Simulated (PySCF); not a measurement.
# C4H6Si: fields and orbitals, part 2 of 3

For C4H6Si, the scripts below probe its ring current by NICS, localise its valence orbitals and analyse its density (charges, bond critical points, surface potential).

PySCF 2.14.0; Gaussian basis, gas phase. The steps go on from the part before.

## Step 4: Localised orbitals (B3LYP/def2-svp)

input.py

```python
import numpy as np
from pyscf import gto, scf, dft, lo
from pyscf.data.elements import chemcore

def solve(mol, dm0=None, hcore=None):
    mf = (dft.UKS if mol.spin else dft.RKS)(mol, xc='b3lyp')
    mf.grids.level = 3
    mf = mf.density_fit(auxbasis='def2-universal-jkfit')
    mf.conv_tol, mf.max_cycle = 1e-8, 80
    if hcore is not None:
        mf.get_hcore = lambda *args: hcore
    mf.kernel(dm0)
    if not mf.converged:
        mf = mf.newton().run(mf.mo_coeff, mf.mo_occ, max_cycle=30)
    assert mf.converged, 'SCF not converged'
    return mf

mol = gto.M(atom='''
Si     1.24066     0.00003     0.00001
C     -0.10792     1.31969     0.00043
C     -1.30821     0.72830    -0.00020
C     -1.30813    -0.72839     0.00021
C     -0.10779    -1.31966    -0.00045
H      2.05562    -0.00136     1.21571
H      2.05560     0.00161    -1.21577
H      0.00568     2.39099    -0.00004
H     -2.24993     1.26072    -0.00055
H     -2.24980    -1.26092     0.00058
H      0.00592    -2.39095     0.00002
''', basis='def2-svp', charge=0, spin=0, verbose=4)
mf = solve(mol)
occ_all = mf.mo_coeff[:, mf.mo_occ > 0]
occ = occ_all[:, chemcore(mol):]
pm = lo.PM(mol, occ, pop_method='meta_lowdin')
loc = pm.kernel()
for _ in range(5):
    new, stable = pm.stability_jacobi(return_status=True)
    if stable:
        break
    loc = pm.kernel(new)
fock, s = mf.get_fock(), mf.get_ovlp()
ortho = lo.orth_ao(mol, 'meta_lowdin')
labels = mol.ao_labels(fmt=None)
vir = loc[:, :0]
both = np.hstack([loc, vir])
p = (ortho.T @ s @ both) ** 2
pop = np.array([p[[l[0] == a for l in labels]].sum(0) for a in range(mol.natm)])
spd = np.array([[p[[l[0] == a and l[2][-1] == k for l in labels]].sum(0) for k in 'spd'] for a in range(mol.natm)])
eps = np.einsum('pi,pq,qi->i', both, fock, both)
for i in np.argsort(eps):
    top = np.argsort(-pop[:, i])[:3]
    print('%3d %s %9.4f Eh ' % (i + 1, 'occ' if i < loc.shape[1] else 'vir', eps[i]), '  '.join('%s%d %.3f' % (mol.atom_symbol(a), a + 1, pop[a, i]) for a in top))
np.savez('result.npz', c=both, nocc=loc.shape[1], pop=pop, spd=spd, eps=eps, e=mf.e_tot)
```

The run is started by

```console
OMP_NUM_THREADS=1 python input.py
```

Standard output:

```text
[ENV] PYSCF_TMPDIR <dir>
[ENV] PYSCF_MAX_MEMORY 1375
[INPUT] verbose = 4
[INPUT] num. atoms = 11
[INPUT] num. electrons = 44
[INPUT] charge = 0
[INPUT] spin (= nelec alpha-beta = 2S) = 0
[INPUT] symmetry False subgroup None
[INPUT] Mole.unit = angstrom
[INPUT] Symbol           X                Y                Z      unit          X                Y                Z       unit  Magmom
[INPUT]  1 Si     1.240660000000   0.000030000000   0.000010000000 AA    2.344507613703   0.000056691784   0.000018897261 Bohr   0.0
[INPUT]  2 C     -0.107920000000   1.319690000000   0.000430000000 AA   -0.203939243363   2.493852669327   0.000812582234 Bohr   0.0
[INPUT]  3 C     -1.308210000000   0.728300000000  -0.000200000000 AA   -2.472158613417   1.376287536521  -0.000377945225 Bohr   0.0
[INPUT]  4 C     -1.308130000000  -0.728390000000   0.000210000000 AA   -2.472007435327  -1.376457611872   0.000396842486 Bohr   0.0
[INPUT]  5 C     -0.107790000000  -1.319660000000  -0.000450000000 AA   -0.203693578967  -2.493795977544  -0.000850376756 Bohr   0.0
[INPUT]  6 H      2.055620000000  -0.001360000000   1.215710000000 AA    3.884558816178  -0.002570027529   2.297358946895 Bohr   0.0
[INPUT]  7 H      2.055600000000   0.001610000000  -1.215770000000 AA    3.884521021656   0.003042459061  -2.297472330462 Bohr   0.0
[INPUT]  8 H      0.005680000000   2.390990000000  -0.000040000000 AA    0.010733644388   4.518316266574  -0.000075589045 Bohr   0.0
[INPUT]  9 H     -2.249930000000   1.260720000000  -0.000550000000 AA   -4.251751499443   2.382415519762  -0.001039349369 Bohr   0.0
[INPUT] 10 H     -2.249800000000  -1.260920000000   0.000580000000 AA   -4.251505835046  -2.382793464987   0.001096041152 Bohr   0.0
[INPUT] 11 H      0.005920000000  -2.390950000000   0.000020000000 AA    0.011187178657  -4.518240677529   0.000037794522 Bohr   0.0

nuclear repulsion = 201.471328997586
number of shells = 50
number of NR pGTOs = 174
number of NR cGTOs = 104
basis = def2-svp
ecp = {}

******** <class 'pyscf.df.df_jk.DFRKS'> ********
method = DFRKS
initial guess = minao
damping factor = 0
level_shift factor = 0
DIIS = <class 'pyscf.scf.diis.CDIIS'>
diis_start_cycle = 1
diis_space = 8
diis_damp = 0
SCF conv_tol = 1e-08
SCF conv_tol_grad = None
SCF max_cycles = 80
direct_scf = False
XC library pyscf.dft.libxc version 7.0.0
    S. Lehtola, C. Steigemann, M. J.T. Oliveira, and M. A.L. Marques.,  SoftwareX 7, 1–5 (2018)
XC functionals = b3lyp
    P. J. Stephens, F. J. Devlin, C. F. Chabalowski, and M. J. Frisch.,  J. Phys. Chem. 98, 11623 (1994)
radial grids:
    Treutler-Ahlrichs [JCP 102, 346 (1995); DOI:10.1063/1.469408] (M4) radial grids

becke partition: Becke, JCP 88, 2547 (1988); DOI:10.1063/1.454033
pruning grids: <function nwchem_prune at 0x72aa76349f80>
grids dens level: 3
symmetrized grids: False
atomic radii adjust function: <function treutler_atomic_radii_adjust at 0x72aa7634a480>
small_rho_cutoff = 0
Set gradient conv threshold to 0.0001
Initial guess from minao.
tot grids = 134504
******** <class 'pyscf.df.df.DF'> ********
auxbasis = def2-universal-jkfit
init E= -445.799787796016
  HOMO = -0.28812167188358  LUMO = -0.141548821120553  gap/eV = 3.98845
cycle= 1 E= -445.249946055262  delta_E= 0.55  |g|= 0.405  |ddm|= 3.58
  HOMO = -0.159976501570282  LUMO = -0.00254860815502056  gap/eV = 4.28383
cycle= 2 E= -445.225493504094  delta_E= 0.0245  |g|= 0.499  |ddm|= 0.99
  HOMO = -0.235372956804951  LUMO = -0.0567074896159889  gap/eV = 4.86173
cycle= 3 E= -445.296824427396  delta_E= -0.0713  |g|= 0.0413  |ddm|= 0.58
  HOMO = -0.234952239692812  LUMO = -0.0567390067454547  gap/eV = 4.84943
cycle= 4 E= -445.29689140955  delta_E= -6.7e-05  |g|= 0.0384  |ddm|= 0.0741
  HOMO = -0.233934119220243  LUMO = -0.0556335143814048  gap/eV = 4.85181
cycle= 5 E= -445.297294569718  delta_E= -0.000403  |g|= 0.00565  |ddm|= 0.0445
  HOMO = -0.234231399291823  LUMO = -0.0559555814020549  gap/eV = 4.85113
cycle= 6 E= -445.297303988347  delta_E= -9.42e-06  |g|= 0.00063  |ddm|= 0.00838
  HOMO = -0.234196575006433  LUMO = -0.0558885934581408  gap/eV = 4.85201
cycle= 7 E= -445.297304127823  delta_E= -1.39e-07  |g|= 0.00012  |ddm|= 0.0013
  HOMO = -0.234193049962312  LUMO = -0.0558855930783237  gap/eV = 4.85199
cycle= 8 E= -445.297304133239  delta_E= -5.42e-09  |g|= 1.11e-05  |ddm|= 0.000255
  HOMO = -0.234191851249866  LUMO = -0.0558848691845197  gap/eV = 4.85198
Extra cycle  E= -445.297304133282  delta_E= -4.34e-11  |g|= 6.22e-06  |ddm|= 3.61e-05
converged SCF energy = -445.297304133282

******** <class 'pyscf.lo.pipek.PipekMezey'> ********
conv_tol = 1e-06
conv_tol_grad = None
max_cycle = 100
max_stepsize = 0.05
max_iters = 20
kf_interval = 5
kf_trust_region = 5
ah_start_tol = 1000000000.0
ah_start_cycle = 1
ah_level_shift = 0
ah_conv_tol = 1e-12
ah_lindep = 1e-14
ah_max_cycle = 40
ah_trust_region = 3
init_guess = atomic
algorithm = ciah
pop_method = meta_lowdin
exponent = 2
Set conv_tol_grad to 0.000316228
Init f(x)= 4.3411780311346  |g|= 1.19656
macro= 1  f(x)= 5.6595944386265  delta_f= 1.31842  |g|= 1.43621  4 KF 20 Hx
macro= 2  f(x)= 6.3647451825014  delta_f= 0.705151  |g|= 0.387392  4 KF 21 Hx
macro= 3  f(x)= 6.3995126771947  delta_f= 0.0347675  |g|= 0.0175259  4 KF 24 Hx
macro= 4  f(x)= 6.4000435787618  delta_f= 0.000530902  |g|= 0.00972931  2 KF 10 Hx
macro= 5  f(x)= 6.4000439336508  delta_f= 3.54889e-07  |g|= 0.000508911  1 KF 3 Hx
macro= 6  f(x)= 6.4000439336508  delta_f= -1.77636e-15  |g|= 8.90915e-06  1 KF 1 Hx
macro X = 6  f(x)= 6.4000439336508  |g|= 8.90915e-06  12 intor 16 KF 79 Hx
PipekMezey is stable in the Jacobi stability analysis
  8 occ   -0.6108 Eh  C4 0.498  C5 0.494  Si1 0.002
  2 occ   -0.6108 Eh  C3 0.498  C2 0.494  Si1 0.002
  1 occ   -0.5623 Eh  C4 0.495  C3 0.495  H11 0.002
  5 occ   -0.5002 Eh  C3 0.549  H9 0.443  Si1 0.003
  6 occ   -0.5002 Eh  C4 0.549  H10 0.443  Si1 0.003
  7 occ   -0.4908 Eh  C5 0.551  H11 0.442  C4 0.003
  4 occ   -0.4908 Eh  C2 0.551  H8 0.442  C3 0.003
  3 occ   -0.4311 Eh  C5 0.608  Si1 0.378  C4 0.005
 10 occ   -0.4310 Eh  C2 0.608  Si1 0.378  C3 0.005
 13 occ   -0.4082 Eh  H6 0.542  Si1 0.450  C5 0.002
  9 occ   -0.4082 Eh  H7 0.542  Si1 0.450  C2 0.002
 11 occ   -0.2869 Eh  C5 0.488  C4 0.467  C2 0.017
 12 occ   -0.2869 Eh  C2 0.488  C3 0.467  C5 0.017
```

Run time: 12 s. Hardware: 1 thread of Intel Xeon Platinum 8259CL at 2.50GHz (Skylake/Cascade Lake), shared host; peak memory 0.45 GiB.

## Step 5: Analysis of result.npz

Pipek–Mezey orbitals, occupied:

- σ bond C4–C5 (C4 50 %, C5 49 %; −16.6 eV)
- σ bond C3–C2 (C3 50 %, C2 49 %; −16.6 eV)
- σ bond C4–C3 (C4 50 %, C3 50 %; −15.3 eV)
- σ bond C3–H9 (C3 55 %, H9 44 %; −13.6 eV)
- σ bond C4–H10 (C4 55 %, H10 44 %; −13.6 eV)
- σ bond C5–H11 (C5 55 %, H11 44 %; −13.4 eV)
- σ bond C2–H8 (C2 55 %, H8 44 %; −13.4 eV)
- σ bond C5–Si1 (C5 61 %, Si1 38 %; −11.7 eV)
- σ bond C2–Si1 (C2 61 %, Si1 38 %; −11.7 eV)
- σ bond H6–Si1 (H6 54 %, Si1 45 %; −11.1 eV)
- σ bond H7–Si1 (H7 54 %, Si1 45 %; −11.1 eV)
- π bond C5–C4 (C5 49 %, C4 47 %; −7.8 eV)
- π bond C2–C3 (C2 49 %, C3 47 %; −7.8 eV)

(Continued in part 3 of 3.)
